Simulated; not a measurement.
# Al3Cu2: tests of the settings

Aim, for Al3Cu2: see how the SCF method moves the results.

Computed with an electronic-structure code (DFT r2SCAN, scalar-relativistic, plane waves, PAW, unless a step's input says otherwise).

2 further runs of the same task are left out: 1 that didn't finish, 1 set aside as unsound or not needed. Runs told in other sessions of the task aren't counted.

**1. The system as given**

The structure is trigonal, space group P-3m1 (No. 164). Conventional cell: a = 4.092 Å, b = 4.092 Å, c = 4.993 Å, α = 90.00°, β = 90.00°, γ = 120.00°. Al (site symmetry -3m) has 6 Cu at 2.49 Å in its first shell of neighbours. Around Al (site symmetry 3m) lie 5 Cu at 2.44 to 2.55 Å and 3 Al at 2.80 Å. Cu (site symmetry 3m) has 8 Al at 2.44 to 2.55 Å in its first shell of neighbours.

As a file:

```xyz
5
Lattice="4.0920 0.0000 0.0000 -2.0460 3.5437 0.0000 0.0000 0.0000 4.9928" Properties=species:S:1:pos:R:3 pbc="T T T"
Al    0.0000    0.0000    0.0000
Al    0.0000    2.3625    1.7471
Al    2.0460    1.1812    3.2457
Cu    0.0000    2.3625    4.1915
Cu    2.0460    1.1812    0.8013
```

Source of the structure: the Materials Project (structure only). It is taken as it stands there.

**2. The base run, which the others are set against**

The input, input.yaml:

```yaml
crystal:
  lattice:
    - [4.0919516368, 0.0, 0.0]
    - [-2.0459758184, 3.5437340685, 0.0]
    - [0.0, 0.0, 4.9927787]
  atoms:
    - { symbol: Al, position: [0.0, 0.0, 0.0] }
    - { symbol: Al, position: [0.33333333, 0.66666667, 0.34992535] }
    - { symbol: Al, position: [0.66666667, 0.33333333, 0.65007465] }
    - { symbol: Cu, position: [0.33333333, 0.66666667, 0.83951213] }
    - { symbol: Cu, position: [0.66666667, 0.33333333, 0.16048787] }
basis:
  ecutwfc: 500
kpoints:
  mp_grid: { grid: [12, 12, 8] }
hamiltonian:
  xc: r2scan
scf:
  occupations: { method: gaussian, width: 0.1 }
output:
  forces: true
  stress: true
  eigenvalues: true
  populations: true
  write_density: true
  write_potential: true
  elf: true
  volumetric_format: npy
```


**3. SCF method set to broyden**

The input, input.yaml:

```yaml
crystal:
  lattice:
    - [4.0919516368, 0.0, 0.0]
    - [-2.0459758184, 3.5437340685, 0.0]
    - [0.0, 0.0, 4.9927787]
  atoms:
    - { symbol: Al, position: [0.0, 0.0, 0.0] }
    - { symbol: Al, position: [0.3333333333, 0.6666666667, 0.34992535] }
    - { symbol: Al, position: [0.6666666667, 0.3333333333, 0.65007465] }
    - { symbol: Cu, position: [0.3333333333, 0.6666666667, 0.83951213] }
    - { symbol: Cu, position: [0.6666666667, 0.3333333333, 0.16048787] }
basis:
  ecutwfc: 500
kpoints:
  mp_grid: { grid: [12, 12, 8] }
hamiltonian:
  xc: r2scan
scf:
  occupations: { method: gaussian, width: 0.1 }
  mixing: { algorithm: broyden }
  max_iter: 120
  lower_state_search: "off"
  initial_density: { chi_scale: 0, normalization: atom }
output:
  forces: true
  stress: true
  eigenvalues: true
```

On the command line:

```bash
$ dft run input.yaml --threads 1 --pin off --max-ram 2560MiB --backend cpu --events-out ev --progress --plain --runs-dir out
```

What it wrote:

```text
Warning: RAYON_NUM_THREADS=1 ignored (pool sized by the plan → 1); use --threads N
Engine: dft, x86_64-unknown-linux-gnu
Pseudopotentials: kind: paw
Pseudopotential: Al, paw, valence charge 3, recommended cutoff 500 eV (meta_gga), Al.paw
Pseudopotential: Cu, paw, valence charge 19, recommended cutoff 500 eV (meta_gga), Cu.paw
Functional definition: r2SCAN
  parameter k0 = 0.174
  parameter k1 = 0.065
  parameter a1 = 4.9479
  exchange = r2scan_x(k0 = k0, k1 = k1, a1 = a1)
  correlation = r2scan_c
Crystal: 5 atoms, lattice volume = 72.399 Å³
Basis set: ecut = 500 eV, 1861 PW (Γ), exchange–correlation on 120×120×160 points (64 copies of the dense FFT grid, shifted against one another)
Bands: 29, of which v1, the nominal top of the filled ones, is band 24 counted from 1 (23 counted from 0)
Symmetry: 12 space group operations
Space group: P-3m1 (ITA 164), of the structure as read, at distance tolerance 4.2e-5 Å
k-points: 131 of 1152
Non-local potential: Al, projectors of the file, l = 0: 2, l = 1: 2, l = 2: 1
Non-local potential: Cu, projectors of the file, l = 0: 3, l = 1: 2, l = 2: 3, l = 3: 1
PAW form: soft (Blöchl's): semilocal exchange-correlation on the pseudo side does not see the compensation charge
PAW frozen core: Al, regenerated for the run's functional (the file was generated under x = pbe(κ = 0.804, μ = 0.2195149727645171), c = pbe(β = 0.06672455060314922))
PAW frozen core: Cu, regenerated for the run's functional (the file was generated under x = pbe(κ = 0.804, μ = 0.2195149727645171), c = pbe(β = 0.06672455060314922))
PAW one-centre angular grid: Al, 302 points (default); XC on 160 Gauss nodes
PAW one-centre angular grid: Cu, 590 points (default); XC on 160 Gauss nodes
Initial density: superposition of atomic densities (neutral atoms: chi_scale 0, normalization atom)
Initial wavefunctions: pseudopotential atomic-orbital guess
Functional: x = r2scan, c = r2scan; τ floored in thin density (d = 2e-4 eV/Å³)
SCF iter   1: F=-14866.383856 eV  HF=-14887.531452 eV  |F-HF|=2.11e1  |Δ(HF+E_count)|=         —  Δρ=2.20e-1  dr2=2.43e1  dr2_τ=7.77e-2  ethr=3.10e-3  ⟨swp⟩=6.3  Hψ=17494  notcnv=0
preconditioner: auto → Kerker (q_TF=auto, 2.539 Å⁻¹)  [metal: Δε(μ)=0.014 eV  Ē_g=7.087 eV  σ=0.100 eV  W_gap=0.08  n_scr=22 (ndim 8)  ℏωp=24.3 eV  f_vac=0.000  D(μ)=1.29/eV (n_scr^D=8)]
SCF iter   2: F=-14871.670959 eV  HF=-14888.223697 eV  |F-HF|=1.66e1  |Δ(HF+E_count)|=   6.92e-1  Δρ=1.56e-1  dr2=9.14e0  dr2_τ=1.30e-1  ethr=3.10e-3  ⟨swp⟩=3.1  Hψ=11455  notcnv=0  defer=151  κ⁻¹=1.0e0(r=1)
SCF iter   3: F=-14883.956252 eV  HF=-14884.795876 eV  |F-HF|=8.40e-1  |Δ(HF+E_count)|=    3.43e0  Δρ=4.47e-2  dr2=1.10e0  dr2_τ=7.92e-3  ethr=3.10e-3  ⟨swp⟩=3.0  Hψ=10835  notcnv=0  defer=146  κ⁻¹=1.4e-3(r=2)
SCF iter   4: F=-14884.602434 eV  HF=-14884.663706 eV  |F-HF|=6.13e-2  |Δ(HF+E_count)|=   1.32e-1  Δρ=1.77e-2  dr2=1.59e-1  dr2_τ=1.96e-3  ethr=2.34e-3  ⟨swp⟩=2.0  Hψ=7243  notcnv=0  defer=149  κ⁻¹=4.4e-4(r=3)
SCF iter   5: F=-14884.436477 eV  HF=-14884.731200 eV  |F-HF|=2.95e-1  |Δ(HF+E_count)|=   6.75e-2  Δρ=2.46e-2  dr2=3.19e-1  dr2_τ=1.36e-3  ethr=3.38e-4  ⟨swp⟩=2.0  Hψ=6903  notcnv=0  defer=151  κ⁻¹=2.4e-5(r=4)
SCF iter   6: F=-14884.666596 eV  HF=-14884.666423 eV  |F-HF|=1.74e-4  |Δ(HF+E_count)|=   6.48e-2  Δρ=7.57e-3  dr2=1.94e-2  dr2_τ=2.03e-4  ethr=3.38e-4  ⟨swp⟩=2.0  Hψ=6976  notcnv=0  defer=149  κ⁻¹=5.5e-6(r=5)
SCF iter   7: F=-14884.618926 eV  HF=-14884.683876 eV  |F-HF|=6.50e-2  |Δ(HF+E_count)|=   1.75e-2  Δρ=1.42e-2  dr2=8.85e-2  dr2_τ=3.72e-4  ethr=4.12e-5  ⟨swp⟩=2.1  Hψ=6272  notcnv=0  defer=149  κ⁻¹=7.9e-7(r=6)
SCF iter   8: F=-14884.662301 eV  HF=-14884.676337 eV  |F-HF|=1.40e-2  |Δ(HF+E_count)|=   7.54e-3  Δρ=6.62e-3  dr2=2.01e-2  dr2_τ=6.91e-5  ethr=4.12e-5  ⟨swp⟩=2.4  Hψ=7847  notcnv=0  defer=149  κ⁻¹=6.3e-8(r=7)
SCF iter   9: F=-14884.674791 eV  HF=-14884.674757 eV  |F-HF|=3.34e-5  |Δ(HF+E_count)|=   1.58e-3  Δρ=2.01e-4  dr2=2.29e-5  dr2_τ=1.62e-6  ethr=4.12e-5  ⟨swp⟩=2.2  Hψ=6999  notcnv=0  defer=149  κ⁻¹=3.7e-8(r=8)
SCF iter  10: F=-14884.674650 eV  HF=-14884.674864 eV  |F-HF|=2.14e-4  |Δ(HF+E_count)|=   1.07e-4  Δρ=7.54e-4  dr2=2.41e-4  dr2_τ=1.75e-6  ethr=4.88e-8  ⟨swp⟩=2.3  Hψ=6885  notcnv=0  defer=149  κ⁻¹=2.7e-8(r=8)
SCF iter  11: F=-14884.674820 eV  HF=-14884.674825 eV  |F-HF|=5.35e-6  |Δ(HF+E_count)|=   3.87e-5  Δρ=1.23e-4  dr2=7.36e-6  dr2_τ=5.69e-8  ethr=4.88e-8  ⟨swp⟩=2.6  Hψ=6535  notcnv=0  defer=149  κ⁻¹=6.0e-8(r=8)
SCF iter  12: F=-14884.674824 eV  HF=-14884.674824 eV  |F-HF|=3.10e-7  |Δ(HF+E_count)|=   1.19e-6  Δρ=3.89e-5  dr2=7.25e-7  dr2_τ=3.30e-9  ethr=1.57e-8  ⟨swp⟩=1.2  Hψ=3879  notcnv=0  defer=149  κ⁻¹=1.9e-8(r=8)
SCF iter  13: F=-14884.674824 eV  HF=-14884.674824 eV  |F-HF|=1.57e-8  |Δ(HF+E_count)|=   6.18e-8  Δρ=3.36e-6  dr2=6.27e-9  dr2_τ=2.18e-10  ethr=2.13e-10  ⟨swp⟩=8.0  Hψ=18083  notcnv=0
SCF 1 converged in 13 iterations: F = -14884.674824 eV  dr2 = 6.27e-9
SCF converged after 13 iterations
Stability not checked: this state was not tested for a lower state beside it, because the mixer in use, unlike msr1, does not test its closes by its own steps (another_mixer; see scf.mixing.algorithm and scf.lower_state_search)
Free energy (F): -14884.674824 eV
Harris-Foulkes:  -14884.674824 eV  (|F-HF|=1.57e-8)
Internal energy: -14884.668874 eV  (E = F + TS)
E sigma→0 (E₀):  -14884.671849 eV
Entropy (-TS):   -0.005950 eV (-1.190 meV/atom)
Fermi energy:    11.320161 eV
--- Per-component energies (eV) ---
  E_band       = -983.210418
  E_kinetic    = 671.266281
  E_local      = -11628.429017  (includes V_loc(G=0)·N_el)
  E_nonlocal   = 806.433896
  E_hartree    = 5233.172127
  E_xc         = -281.008611
  E_vxc        = -348.719415  (∫ρ·V_xc dr)
  E_paw        = -4765.002989  (= ΣΔE_a)
  E_vpaw       = -972.854799  (= ΣTr[D̂ρ^β])
  E_aug_tail   = 0.000286  (compensation charges beyond the density's cutoff)
  E_vtau       = 22.757916  (kinetic-family band-sum trace: ∫τ·v_τ [+ j·A + Jᵃ·Aᵃ] dr)
  E_ewald      = -4920.318308
  E_core_change = -0.782540  (= ΣΔE_core)
  E_smearing   = -0.005950  (= −TS)
  E_closure    = -0.000000  (closes the sum)
  Σ components = -14884.674824   (vs F -14884.674824, Δ=0.00e0)
--- Forces (eV/Å), atoms counted from 1 ---
  atom   1  Al    -0.00000000    -0.00000000     0.00000000
  atom   2  Al     0.00000000    -0.00000000     0.00208429
  atom   3  Al     0.00000000     0.00000000    -0.00208429
  atom   4  Cu     0.00000000    -0.00000000     0.01716780
  atom   5  Cu    -0.00000000     0.00000000    -0.01716780
  max |Σ_I F_I| component: 3.47e-18 eV/Å
--- Stress (GPa, compression-positive) ---
        0.704814      -0.000000      -0.000000
        0.000000       0.704814      -0.000000
       -0.000000       0.000000       0.086997
  P = ⅓ Tr σ = 0.4989 GPa (4.989 kbar)
--- Band table (eV; the first three rows and the last of 131) ---
  k-point 0: bands = ["-106.9200", "-106.9186", "-62.7284", "-62.7223", "-62.7198", "-62.7198", "-62.7130", "-62.7130", "-0.5732", "4.5743", "5.1482", "5.7736", "5.7736", "6.1421", "6.1421", "6.6679", "6.6679", "7.0488", "7.0488", "7.5308", "7.5384", "11.0866", "11.0866", "12.7208", "12.7208", "14.2214", "14.7224", "17.0154", "17.0155"]
  k-point 1: bands = ["-106.9200", "-106.9186", "-62.7284", "-62.7223", "-62.7198", "-62.7198", "-62.7130", "-62.7130", "-0.4797", "3.9468", "5.4064", "5.7595", "5.7595", "6.1333", "6.1333", "6.6905", "6.6905", "7.0435", "7.0494", "7.0494", "8.5772", "11.1927", "11.1927", "12.7726", "12.7726", "14.2471", "14.7714", "16.0737", "16.0737"]
  k-point 2: bands = ["-106.9200", "-106.9186", "-62.7284", "-62.7223", "-62.7198", "-62.7198", "-62.7130", "-62.7130", "-0.2059", "2.9730", "5.5954", "5.7282", "5.7282", "6.1103", "6.1103", "6.7509", "6.7509", "6.8677", "7.0437", "7.0437", "10.0714", "11.5045", "11.5045", "12.9081", "12.9081", "14.3142", "14.9044", "14.9581", "14.9581"]
  k-point 130: bands = ["-106.9193", "-106.9193", "-62.7270", "-62.7270", "-62.7208", "-62.7148", "-62.7148", "-62.7121", "4.1891", "4.2863", "4.2863", "4.7173", "4.7173", "5.5941", "6.3816", "6.3816", "6.3857", "6.7614", "7.0377", "7.0377", "7.3378", "7.3793", "7.3793", "8.8003", "16.3442", "16.7047", "16.7047", "17.6410", "17.6410"]
```

Run time: 1.7 min. Hardware: 1 thread of Intel Xeon at 2.50GHz (Skylake/Cascade Lake), shared host; peak memory 0.68 GiB.

This run gives -2976.9344 eV/atom at zero smearing, pressure 0.50 GPa, largest force 0.017 eV/Å and no gap on the mesh.

**4. SCF method: msr1**

Edit input.yaml of step 3 so:

```diff
@@ -19,3 +19,3 @@
   occupations: { method: gaussian, width: 0.1 }
-  mixing: { algorithm: broyden }
+  mixing: { algorithm: msr1 }
   max_iter: 120
```

On the command line:

```bash
$ dft run input.yaml --threads 1 --pin off --max-ram 2560MiB --backend cpu --events-out ev --progress --plain --runs-dir out
```

What it wrote:

```text
Warning: RAYON_NUM_THREADS=1 ignored (pool sized by the plan → 1); use --threads N
[... 10 set-up lines as earlier in the session ...]
Crystal: 5 atoms, lattice volume = 72.399 Å³
Basis set: ecut = 500 eV, 1861 PW (Γ), exchange–correlation on 120×120×160 points (64 copies of the dense FFT grid, shifted against one another)
Bands: 29, of which v1, the nominal top of the filled ones, is band 24 counted from 1 (23 counted from 0)
[... 2 set-up lines as earlier in the session ...]
k-points: 131 of 1152
[... 10 set-up lines as earlier in the session ...]
SCF iter   1: F=-14866.383856 eV  HF=-14887.531452 eV  |F-HF|=2.11e1  |Δ(HF+E_count)|=         —  Δρ=2.20e-1  dr2=2.43e1  dr2_τ=7.77e-2  ethr=3.10e-3  ⟨swp⟩=6.3  Hψ=17494  notcnv=0
preconditioner: auto → Kerker (q_TF=auto, 2.539 Å⁻¹)  [metal: Δε(μ)=0.014 eV  Ē_g=7.087 eV  σ=0.100 eV  W_gap=0.08  n_scr=22 (ndim 8)  ℏωp=24.3 eV  f_vac=0.000  D(μ)=1.29/eV (n_scr^D=8)]
SCF iter   2: F=-14871.670959 eV  HF=-14888.223697 eV  |F-HF|=1.66e1  |Δ(HF+E_count)|=   6.92e-1  Δρ=1.56e-1  dr2=9.14e0  dr2_τ=1.30e-1  ethr=3.10e-3  ⟨swp⟩=3.1  Hψ=11455  notcnv=0  defer=151
SCF iter   3: F=-14884.582600 eV  HF=-14884.732820 eV  |F-HF|=1.50e-1  |Δ(HF+E_count)|=    3.49e0  Δρ=2.65e-2  dr2=4.59e-1  dr2_τ=3.59e-3  ethr=3.10e-3  ⟨swp⟩=3.4  Hψ=10218  notcnv=0  defer=143
SCF iter   4: F=-14884.647052 eV  HF=-14884.661613 eV  |F-HF|=1.46e-2  |Δ(HF+E_count)|=   7.12e-2  Δρ=1.25e-2  dr2=1.08e-1  dr2_τ=2.03e-3  ethr=9.77e-4  ⟨swp⟩=2.3  Hψ=7150  notcnv=0  defer=150
SCF iter   5: F=-14884.567315 eV  HF=-14884.701047 eV  |F-HF|=1.34e-1  |Δ(HF+E_count)|=   3.94e-2  Δρ=1.64e-2  dr2=1.53e-1  dr2_τ=7.94e-4  ethr=2.31e-4  ⟨swp⟩=2.0  Hψ=6700  notcnv=0  defer=150
SCF iter   6: F=-14884.654617 eV  HF=-14884.679521 eV  |F-HF|=2.49e-2  |Δ(HF+E_count)|=   2.15e-2  Δρ=6.14e-3  dr2=2.56e-2  dr2_τ=1.27e-4  ethr=2.31e-4  ⟨swp⟩=1.3  Hψ=5399  notcnv=0  defer=148
SCF iter   7: F=-14884.674246 eV  HF=-14884.674986 eV  |F-HF|=7.39e-4  |Δ(HF+E_count)|=   4.54e-3  Δρ=1.03e-3  dr2=9.84e-4  dr2_τ=2.63e-6  ethr=5.44e-5  ⟨swp⟩=2.5  Hψ=5868  notcnv=0  defer=148
SCF iter   8: F=-14884.674704 eV  HF=-14884.674852 eV  |F-HF|=1.48e-4  |Δ(HF+E_count)|=   1.34e-4  Δρ=5.45e-4  dr2=1.90e-4  dr2_τ=4.80e-7  ethr=2.09e-6  ⟨swp⟩=1.3  Hψ=4422  notcnv=0  defer=148
SCF iter   9: F=-14884.674825 eV  HF=-14884.674825 eV  |F-HF|=3.68e-7  |Δ(HF+E_count)|=   2.65e-5  Δρ=2.64e-5  dr2=1.11e-6  dr2_τ=5.34e-9  ethr=4.05e-7  ⟨swp⟩=2.2  Hψ=5612  notcnv=0  defer=148
SCF iter  10: F=-14884.674824 eV  HF=-14884.674824 eV  |F-HF|=5.11e-8  |Δ(HF+E_count)|=   1.17e-6  Δρ=1.40e-5  dr2=1.38e-7  dr2_τ=4.33e-10  ethr=2.36e-9  ⟨swp⟩=2.0  Hψ=5661  notcnv=0  defer=148
SCF iter  11: F=-14884.674824 eV  HF=-14884.674824 eV  |F-HF|=3.17e-10  |Δ(HF+E_count)|=   3.72e-9  Δρ=1.41e-6  dr2=1.92e-9  dr2_τ=3.25e-11  ethr=2.13e-10  ⟨swp⟩=9.0  Hψ=15715  notcnv=0
SCF 1 converged in 11 iterations: F = -14884.674824 eV  dr2 = 1.92e-9
SCF converged after 11 iterations
Free energy (F): -14884.674824 eV
Harris-Foulkes:  -14884.674824 eV  (|F-HF|=3.17e-10)
Internal energy: -14884.668874 eV  (E = F + TS)
E sigma→0 (E₀):  -14884.671849 eV
Entropy (-TS):   -0.005950 eV (-1.190 meV/atom)
Fermi energy:    11.320143 eV
--- Per-component energies (eV) ---
  E_band       = -983.210472
  E_kinetic    = 671.266315
  E_local      = -11628.426694  (includes V_loc(G=0)·N_el)
  E_nonlocal   = 806.436976
  E_hartree    = 5233.169810
  E_xc         = -281.008576
  E_vxc        = -348.719316  (∫ρ·V_xc dr)
  E_paw        = -4765.006144  (= ΣΔE_a)
  E_vpaw       = -972.865933  (= ΣTr[D̂ρ^β])
  E_aug_tail   = 0.000286  (compensation charges beyond the density's cutoff)
  E_vtau       = 22.757890  (kinetic-family band-sum trace: ∫τ·v_τ [+ j·A + Jᵃ·Aᵃ] dr)
  E_ewald      = -4920.318308
  E_core_change = -0.782540  (= ΣΔE_core)
  E_smearing   = -0.005950  (= −TS)
  E_closure    = 0.000000  (closes the sum)
  Σ components = -14884.674824   (vs F -14884.674824, Δ=0.00e0)
--- Forces (eV/Å), atoms counted from 1 ---
  atom   1  Al     0.00000000     0.00000000     0.00000000
  atom   2  Al    -0.00000000    -0.00000000     0.00206981
  atom   3  Al     0.00000000     0.00000000    -0.00206981
  atom   4  Cu     0.00000000    -0.00000000     0.01714146
  atom   5  Cu     0.00000000     0.00000000    -0.01714146
  max |Σ_I F_I| component: 2.31e-18 eV/Å
--- Stress (GPa, compression-positive) ---
        0.704507       0.000000      -0.000000
        0.000000       0.704507       0.000000
       -0.000000       0.000000       0.086757
  P = ⅓ Tr σ = 0.4986 GPa (4.986 kbar)
--- Band table (eV; the first three rows and the last of 131) ---
  k-point 0: bands = ["-106.9199", "-106.9185", "-62.7284", "-62.7223", "-62.7198", "-62.7198", "-62.7130", "-62.7130", "-0.5732", "4.5743", "5.1482", "5.7736", "5.7736", "6.1421", "6.1421", "6.6679", "6.6679", "7.0488", "7.0488", "7.5308", "7.5383", "11.0866", "11.0866", "12.7208", "12.7208", "14.2214", "14.7223", "17.0154", "17.0154"]
  k-point 1: bands = ["-106.9199", "-106.9185", "-62.7284", "-62.7223", "-62.7198", "-62.7198", "-62.7130", "-62.7130", "-0.4797", "3.9468", "5.4064", "5.7595", "5.7595", "6.1333", "6.1333", "6.6905", "6.6905", "7.0435", "7.0494", "7.0494", "8.5772", "11.1927", "11.1927", "12.7726", "12.7726", "14.2470", "14.7714", "16.0737", "16.0737"]
  k-point 2: bands = ["-106.9199", "-106.9185", "-62.7284", "-62.7223", "-62.7198", "-62.7198", "-62.7130", "-62.7130", "-0.2059", "2.9730", "5.5954", "5.7282", "5.7282", "6.1103", "6.1103", "6.7509", "6.7509", "6.8677", "7.0437", "7.0437", "10.0714", "11.5045", "11.5045", "12.9081", "12.9081", "14.3142", "14.9044", "14.9581", "14.9581"]
  k-point 130: bands = ["-106.9192", "-106.9192", "-62.7270", "-62.7270", "-62.7208", "-62.7148", "-62.7148", "-62.7121", "4.1891", "4.2863", "4.2863", "4.7173", "4.7173", "5.5941", "6.3816", "6.3816", "6.3856", "6.7614", "7.0377", "7.0377", "7.3378", "7.3793", "7.3793", "8.8003", "16.3441", "16.7047", "16.7047", "17.6410", "17.6410"]
```

Run time: 93 s. Hardware: 1 thread of Intel Xeon at 2.50GHz (Skylake/Cascade Lake), shared host; peak memory 0.68 GiB.

Read-out: -2976.9344 eV/atom at zero smearing, pressure 0.50 GPa, largest force 0.017 eV/Å and no gap on the mesh.

**5. SCF method set to direct-min**

Edit input.yaml of step 4 so:

```diff
@@ -19,6 +19,3 @@
   occupations: { method: gaussian, width: 0.1 }
-  mixing: { algorithm: msr1 }
-  max_iter: 120
-  lower_state_search: "off"
-  initial_density: { chi_scale: 0, normalization: atom }
+  algorithm: direct_min
 output:
```

On the command line:

```bash
$ dft run input.yaml --threads 1 --pin off --max-ram 2560MiB --backend cpu --events-out ev --progress --plain --runs-dir out
```

What it wrote:

```text
Warning: RAYON_NUM_THREADS=1 ignored (pool sized by the plan → 1); use --threads N
[... 10 set-up lines as earlier in the session ...]
Crystal: 5 atoms, lattice volume = 72.399 Å³
Basis set: ecut = 500 eV, 1861 PW (Γ), exchange–correlation on 120×120×160 points (64 copies of the dense FFT grid, shifted against one another)
Bands: 29, of which v1, the nominal top of the filled ones, is band 24 counted from 1 (23 counted from 0)
[... 2 set-up lines as earlier in the session ...]
k-points: 131 of 1152
[... 7 set-up lines as earlier in the session ...]
Initial density: superposition of atomic densities (neutral atoms: chi_scale 0, normalization atom), corrected by the library's trained network
[... 2 set-up lines as earlier in the session ...]
SCF iter   1: F=—  HF=-14884.681501 eV  |F-HF|=—  |Δ(HF+E_count)|=         —  Δρ=2.39e-2  dr2=2.80e-1  dr2_τ=1.82e-2  ethr=1.77e-3  ⟨swp⟩=10.9  Hψ=20013  notcnv=0
preconditioner: auto → Kerker (q_TF=auto, 2.539 Å⁻¹)  [metal: Δε(μ)=0.004 eV  Ē_g=8.238 eV  σ=0.100 eV  W_gap=0.02  n_scr=22 (ndim 8)  ℏωp=24.3 eV  f_vac=0.001  D(μ)=1.22/eV (n_scr^D=2)]
SCF iter   2: F=—  HF=-14884.690561 eV  |F-HF|=—  |Δ(HF+E_count)|=   9.06e-3  Δρ=1.12e-2  dr2=5.00e-2  dr2_τ=5.69e-4  ethr=5.95e-4  ⟨swp⟩=4.1  Hψ=10003  notcnv=0  defer=7
iter 3 solved again at ethr=9.61e-6 eV; its pass at ethr=1.06e-4 eV (dr2=4.52e-3 eV) is discarded
SCF iter   3: F=—  HF=-14884.676383 eV  |F-HF|=—  |Δ(HF+E_count)|=   1.42e-2  Δρ=1.19e-3  dr2=5.06e-3  dr2_τ=2.08e-5  ethr=9.61e-6  ⟨swp⟩=3.4  Hψ=15888  notcnv=0  defer=4
eigensolver tolerance schedule calibrated: the retry pair's looser diagonalisation under-reported the residual by θ = 0.11 (0.10/decade); ethr = c·dr2/N_el runs at the constant in force after the calibration composes with the one it found (an armed cap, an earlier calibration), c = 9.4e-2
SCF iter   4: F=—  HF=-14884.674812 eV  |F-HF|=—  |Δ(HF+E_count)|=   1.57e-3  Δρ=9.42e-5  dr2=1.05e-5  dr2_τ=2.36e-7  ethr=9.61e-6  ⟨swp⟩=2.2  Hψ=6958  notcnv=0  defer=3
```

Wall time 3 min (1 thread of Intel Xeon at 2.50GHz (Skylake/Cascade Lake), shared host).

Time ran out before the run ended; nothing from it is used below.

(Part 1 of 2 ends here.)
